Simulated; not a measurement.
# C2H4AlNO: trial inputs and their diagnosis

Aim: try 3 inputs for C2H4AlNO as typed, read how each ends, and find what has to change.

Program: an electronic-structure code, Gaussian basis. Level of theory: the settings change from run to run. These are calculated values, not measurements.

## Step 1: The relaxed structure

An earlier PBE0-D4/def2-TZVP relaxation fixed the geometry.

9 atoms, charge 0, spin multiplicity 1.

Atoms are counted from 1 here; the program's logs count them from 0.

Bond lengths: N1–C2 1.237 Å, N1–H6 1.017 Å, C2–O3 1.403 Å, C2–C4 1.416 Å, O3–Al5 1.955 Å, C4–Al5 1.980 Å, C4–H7 1.088 Å, Al5–H8 1.579 Å, Al5–H9 1.577 Å. Angles: C2–N1–H6 112.5°, N1–C2–O3 136.3°, N1–C2–C4 151.2°, O3–C2–C4 72.5°, C2–O3–Al5 100.4°, C2–C4–Al5 98.8°, C2–C4–H7 116.2°, Al5–C4–H7 131.2°, O3–Al5–C4 50.1°, O3–Al5–H8 109.9°, O3–Al5–H9 111.0°, C4–Al5–H8 115.0°, C4–Al5–H9 117.1°, H8–Al5–H9 126.7°.

## Step 2: Try 1

File in.yaml:

```yaml
crystal:
  periodic: [false, false, false]
  atoms:
    - {symbol: N, position_ang: [0.501019, 1.232892, 0.211403]}
    - {symbol: C, position_ang: [0.381548, 0.436360, -0.112617]}
    - {symbol: O, position_ang: [0.220125, -0.173754, 0.587367]}
    - {symbol: C, position_ang: [0.058204, -0.028428, -0.608392]}
    - {symbol: Al, position_ang: [-0.919996, -0.644984, 0.044856]}
    - {symbol: H, position_ang: [0.438845, 1.256963, 0.798679]}
    - {symbol: H, position_ang: [0.690056, -0.564207, -0.883324]}
    - {symbol: H, position_ang: [-0.863032, -1.849894, 0.012575]}
    - {symbol: H, position_ang: [-1.573798, -0.083791, 0.571102]}
basis:
  gaussian: {orbitals: def2-mTZVPP}
hamiltonian: {xc: {name: CAM-B3LYP}, dispersion: d3bjatm}
output: {forces: true}
```

The run is started by

```
dft run in.yaml --threads 2 --pin off --events-out ev --progress --plain --max-ram 4352MiB
```

The program printed (excerpt; [...] marks lines left out):

```text
Functional definition: CAM-B3LYP
  name "CAM-B3LYP"
  cite "Yanai, Tew & Handy, Chem. Phys. Lett. 393, 51 (2004) doi:10.1016/j.cplett.2004.06.011"
  cite "Iikura, Tsuneda, Yanai & Hirao, J. Chem. Phys. 115, 3540 (2001) doi:10.1063/1.1383587"
  cite "Becke, Phys. Rev. A 38, 3098 (1988) doi:10.1103/PhysRevA.38.3098"
  cite "Lee, Yang & Parr, Phys. Rev. B 37, 785 (1988) doi:10.1103/PhysRevB.37.785"
  cite "Vosko, Wilk & Nusair, Can. J. Phys. 58, 1200 (1980) doi:10.1139/p80-159"
[...]
  # Exact exchange under (alpha + beta erf(omega r))/r, Becke's under what is left of 1/r.
[...]
1155 factors; integrals over basis functions are off by at most 6.8e-4 eV
322 factors; integrals over basis functions are off by at most 6.5e-6 eV
[...]
mean field -12167.19024559 eV, -447.1359943078 hartree, gradient 8.2e-6 eV, S^2 0.000000; 0 other end points of the search recorded, 0 dependent functions left out
[...]
reference -12167.19036339 eV, -447.1359986368 hartree; 22, 22 occupied and 106, 106 virtual orbitals, 1155 factors
Total energy: -12167.34027223 eV, -447.1415076852 hartree
Atom 0 at     0.501019     1.232892     0.211403 Å, force    29.694985   111.024488   -49.806771 eV/Å
Atom 1 at     0.381548     0.436360    -0.112617 Å, force    83.007628    95.736425    55.112469 eV/Å
Atom 2 at     0.220125    -0.173754     0.587367 Å, force     8.528230   -56.643344    64.930646 eV/Å
Atom 3 at     0.058204    -0.028428    -0.608392 Å, force   -68.432031  -119.565064  -155.344976 eV/Å
Atom 4 at    -0.919996    -0.644984     0.044856 Å, force   -34.348005   -32.447331    -6.869666 eV/Å
Atom 5 at     0.438845     1.256963     0.798679 Å, force    -6.491656     7.510873    86.820455 eV/Å
Atom 6 at     0.690056    -0.564207    -0.883324 Å, force     7.964746    -9.424288    -8.240575 eV/Å
Atom 7 at    -0.863032    -1.849894     0.012575 Å, force    -0.248265   -11.920522    -0.565008 eV/Å
Atom 8 at    -1.573798    -0.083791     0.571102 Å, force   -19.675631    15.728763    13.963426 eV/Å
Dipole moment:     0.222356    -0.424545    -0.137596 e Å
```

Wall time 4 s (2 threads of Arm Neoverse V1, shared host).

Diagnosis: The run converged, but a converged run isn't a right one. The geometry is squeezed to about two thirds of its size. The shortest distance is 0.59 Å (N1–H6), against 1.02 Å in the relaxed molecule. Its coordinates are also moved off the relaxed structure. Its energy is no property of the relaxed molecule. Cure: use the relaxed coordinates.

## Step 3: Try 2

File in.yaml:

```yaml
crystal:
  periodic: [true, true, true]
  atoms:
    - {symbol: N, position_ang: [0.884534, 2.023223, 0.113432]}
    - {symbol: C, position_ang: [0.635908, 0.831002, -0.102054]}
    - {symbol: O, position_ang: [0.589396, -0.348458, 0.656578]}
    - {symbol: C, position_ang: [0.309432, -0.228854, -0.983231]}
    - {symbol: Al, position_ang: [-1.132274, -1.073309, 0.078681]}
    - {symbol: H, position_ang: [1.077842, 2.208940, 1.094878]}
    - {symbol: H, position_ang: [1.136939, -0.662256, -1.541805]}
    - {symbol: H, position_ang: [-1.093355, -2.650827, 0.121614]}
    - {symbol: H, position_ang: [-2.319920, -0.145760, 0.544807]}
basis:
  gaussian: {orbitals: aug-cc-pVTZ}
hamiltonian: {xc: {name: r2SCAN0}, dispersion: d3bj}
```

Same command.

The program printed:

```text
Error: YAML parse error: error: line 2 column 3: crystal: missing field `lattice` (a structure is typed as `lattice` and `atoms`, a molecule's as `atoms` in Å alone, or read from a run's directory, `checkpoint`)
 --> <input>:2:3
  |
1 | crystal:
2 |   periodic: [true, true, true]
  |   ^ crystal: missing field `lattice` (a structure is typed as `lattice` and `atoms`, a molecule's as `atoms` in Å alone, or read from a run's directory, `checkpoint`)
3 |   atoms:
4 |     - {symbol: N, position_ang: [0.884534, 2.023223, 0.113432]}
  |
```

It took 0.05 s on 2 threads of Arm Neoverse V1, shared host.

Diagnosis: The program refused the input. The molecule is marked periodic without a cell. To mend it, set periodic to false, or give a lattice.

## Step 4: Try 3

File in.yaml:

```yaml
crystal:
  periodic: [false, false, false]
  atoms:
    - {symbol: N, position_ang: [1.671527, 3.823338, 0.214356]}
    - {symbol: C, position_ang: [1.201692, 1.570367, -0.192854]}
    - {symbol: O, position_ang: [1.113797, -0.658491, 1.240753]}
    - {symbol: C, position_ang: [0.584741, -0.432472, -1.858038]}
    - {symbol: Al, position_ang: [-2.139689, -2.028260, 0.148686]}
    - {symbol: H, position_ang: [2.036826, 4.174293, 2.069021]}
    - {symbol: H, position_ang: [2.148505, -1.251483, -2.913590]}
    - {symbol: H, position_ang: [-2.066142, -5.009339, 0.229817]}
    - {symbol: H, position_ang: [-4.384016, -0.275446, 1.029537]}
basis:
  gaussian: {orbitals: def2-TZVPD}
hamiltonian: {xc: {name: BHLYP}, dispersion: d3bjatm}
output: {forces: true}
```

Same command.

The program printed (excerpt; [...] marks lines left out):

```text
Functional definition: BHLYP
  name "BHLYP"
  cite "Becke, J. Chem. Phys. 98, 1372 (1993) doi:10.1063/1.464304"
  cite "Becke, Phys. Rev. A 38, 3098 (1988) doi:10.1103/PhysRevA.38.3098"
  cite "Lee, Yang & Parr, Phys. Rev. B 37, 785 (1988) doi:10.1103/PhysRevB.37.785"
[...]
1372 factors; their error is unknown
[...]
mean field -12232.14956096 eV, -449.5232051165 hartree, gradient 7.5e-7 eV, S^2 0.000000; 6 other end points of the search recorded, 0 dependent functions left out
[...]
reference -12232.14984728 eV, -449.5232156387 hartree; 22, 22 occupied and 208, 208 virtual orbitals, 1372 factors
Total energy: -12232.38160041 eV, -449.5317324089 hartree
Atom 0 at     1.671527     3.823338     0.214356 Å, force     0.184129    -1.643555     2.964674 eV/Å
Atom 1 at     1.201692     1.570367    -0.192854 Å, force     0.247729    -0.219869     0.459659 eV/Å
Atom 2 at     1.113797    -0.658491     1.240753 Å, force    -0.380544     1.101034    -1.205540 eV/Å
Atom 3 at     0.584741    -0.432472    -1.858038 Å, force     2.433872     0.005804    -0.249371 eV/Å
Atom 4 at    -2.139689    -2.028260     0.148686 Å, force    -0.177113    -0.219413     0.335407 eV/Å
Atom 5 at     2.036826     4.174293     2.069021 Å, force    -0.817120    -1.046117    -3.816552 eV/Å
Atom 6 at     2.148505    -1.251483    -2.913590 Å, force    -2.543494     1.423635     1.989053 eV/Å
Atom 7 at    -2.066142    -5.009339     0.229817 Å, force    -0.028261     1.412687    -0.041803 eV/Å
Atom 8 at    -4.384016    -0.275446     1.029537 Å, force     1.080803    -0.814207    -0.435528 eV/Å
Dipole moment:    -0.675735    -0.554207    -0.493120 e Å
```

Run time: 31 s. Hardware: 2 threads of Arm Neoverse V1, shared host; peak memory 0.75 GiB.

What is wrong: It ended without an error, which proves nothing about the input. The coordinates are in bohr but typed as ångström. The shortest distance is 1.92 Å (N1–H6), against 1.02 Å in the relaxed molecule. Its energy is no property of the relaxed molecule. Cure: multiply the coordinates by 0.529177, or take them from the file in ångström.

## Step 5: How the tries ended

```
try                  level      ended                                                     cause    time
  1  CAM-B3LYP/def2-mTZVPP  converged  the geometry is squeezed to about two thirds of its size     4 s
  2    r2SCAN0/aug-cc-pVTZ    refused            the molecule is marked periodic without a cell  0.05 s
  3       BHLYP/def2-TZVPD  converged         the coordinates are in bohr but typed as ångström    31 s
```

**Reading.** 2 converged, 1 refused. A refusal costs no computing time. The dangerous case is the input that converges on a wrong geometry, charge, spin, basis or grid: often only a look at the input shows it.
